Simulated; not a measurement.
**Al2O3: energy over two strains**

A grid of calculations on Al₂O₃ (Cmc2_1, No. 36; 10 atoms in the cell), to see where the energy is lowest and how it rises around there.

Method: DFT PBEsol, scalar-relativistic, plane waves, PAW.

7 further runs of the same task are left out: 7 set aside as unsound or not needed.

## Step 1: The structure to begin with

Symmetry: Cmc2_1, No. 36, orthorhombic system. The conventional cell has a = 9.671 Å, b = 5.504 Å, c = 4.925 Å, α = 90.00°, β = 90.00°, γ = 90.00°. Al (site symmetry 1) has 4 O at 1.68 to 1.80 Å as nearest neighbours. Around O (site symmetry m) lie 2 Al at 1.68 Å. Around O (site symmetry 1) lie 3 Al at 1.78 to 1.80 Å.

Coordinates:

```cif
data_structure
_symmetry_space_group_name_H-M 'Cmc2_1'
_symmetry_Int_Tables_number 36
_cell_length_a 9.6711
_cell_length_b 5.5043
_cell_length_c 4.9245
_cell_angle_alpha 90.000
_cell_angle_beta 90.000
_cell_angle_gamma 90.000
_cell_volume 262.15
loop_
_atom_site_label
_atom_site_type_symbol
_atom_site_symmetry_multiplicity
_atom_site_Wyckoff_symbol
_atom_site_fract_x
_atom_site_fract_y
_atom_site_fract_z
_atom_site_occupancy
Al1 Al 8 b 0.83185 0.83952 0.43177 1
O1 O 4 a 0.00000 0.21910 0.98915 1
O2 O 8 b 0.77889 0.87995 0.08752 1
```

The structure comes from the Materials Project (structure only).

## Step 2: Quick check of gap, pressure and forces

File input.yaml:

```yaml
crystal:
  lattice:
    - [4.83555843, -2.75216853, 0.0]
    - [4.83555843, 2.75216853, 0.0]
    - [0.0, 0.0, 4.92453293]
  atoms:
    - { symbol: Al, position: [0.99232898, 0.67136322, 0.93177223] }
    - { symbol: Al, position: [0.32863678, 0.00767102, 0.93177223] }
    - { symbol: Al, position: [0.67136322, 0.99232898, 0.43177223] }
    - { symbol: Al, position: [0.00767102, 0.32863678, 0.43177223] }
    - { symbol: O, position: [0.78089821, 0.21910179, 0.4891512] }
    - { symbol: O, position: [0.89893713, 0.65883601, 0.58752217] }
    - { symbol: O, position: [0.34116399, 0.10106287, 0.58752217] }
    - { symbol: O, position: [0.65883601, 0.89893713, 0.08752217] }
    - { symbol: O, position: [0.10106287, 0.34116399, 0.08752217] }
    - { symbol: O, position: [0.21910179, 0.78089821, 0.9891512] }
basis:
  ecutwfc: 520.0
kpoints:
  mp_grid: { grid: [4, 4, 4] }
hamiltonian:
  xc: pbesol
  pseudopotentials: { kind: paw, paw: { folder: soft_1 } }
scf:
  occupations: { method: gaussian, width: 0.1 }
output:
  forces: true
  stress: true
  eigenvalues: true
```

Command:

```console
dft run input.yaml --threads 4 --pin off --max-ram 8192MiB --backend cpu --events-out ev --progress --plain --runs-dir out
```

What it wrote, cut to the lines that bear on the results:

```text
Warning: <dir> the record states the generating functional pbe (its physics header spells it `PBE`), which answers neither for hamiltonian.xc's functional nor for the pbesol family's — results may be inconsistent (PPs are generated against a specific XC)
[...]
Warning: RAYON_NUM_THREADS=4 ignored (pool sized by the plan → 4); use --threads N
[...]
Pseudopotentials: kind: paw
Pseudopotential: Al, paw, valence charge 3, recommended cutoff 420 eV (normal), <dir>
Pseudopotential: O, paw, valence charge 6, recommended cutoff 420 eV (normal), <dir>
Functional definition: PBEsol
[...]
Crystal: 10 atoms, lattice volume = 131.074 Å³
Basis set: ecut = 520 eV, 3517 PW (Γ), exchange–correlation on 90×90×80 points (8 copies of the dense FFT grid, shifted against one another)
[...]
SCF converged after 9 iterations
Free energy (F): -5477.558718 eV
[...]
E sigma→0 (E₀):  -5477.558718 eV
Fermi energy:    4.700007 eV
[...]
--- Forces (eV/Å), atoms counted from 1 ---
  atom   1  Al     0.06983920    -0.00610516    -0.02015337
  atom   2  Al    -0.06983920    -0.00610516    -0.02015337
  atom   3  Al     0.06983920     0.00610516    -0.02015337
  atom   4  Al    -0.06983920     0.00610516    -0.02015337
  atom   5  O      0.00000000     0.06612435     0.07311749
  atom   6  O     -0.01680749     0.00556874    -0.01640286
  atom   7  O      0.01680749     0.00556874    -0.01640286
  atom   8  O     -0.01680749    -0.00556874    -0.01640286
[...]
--- Stress (GPa, compression-positive) ---
        1.978614       0.000000       0.000000
        0.000000       1.828619       0.000000
        0.000000       0.000000       1.840257
  P = ⅓ Tr σ = 1.8825 GPa (18.825 kbar)
--- Band table (eV; the first three rows and the last of 21) ---
[...]
```

Wall time 0.9 s (4 threads of AMD EPYC 9R45 (Zen 5), shared host); peak memory 0.55 GiB.

Read-out: pressure 1.9 GPa, largest force 0.10 eV/Å, gap on this mesh 4.24 eV. By this gap the next run takes a mesh of 6×6×6 and a smearing of 0.02 eV.

(Continued in part 2 of 4.)
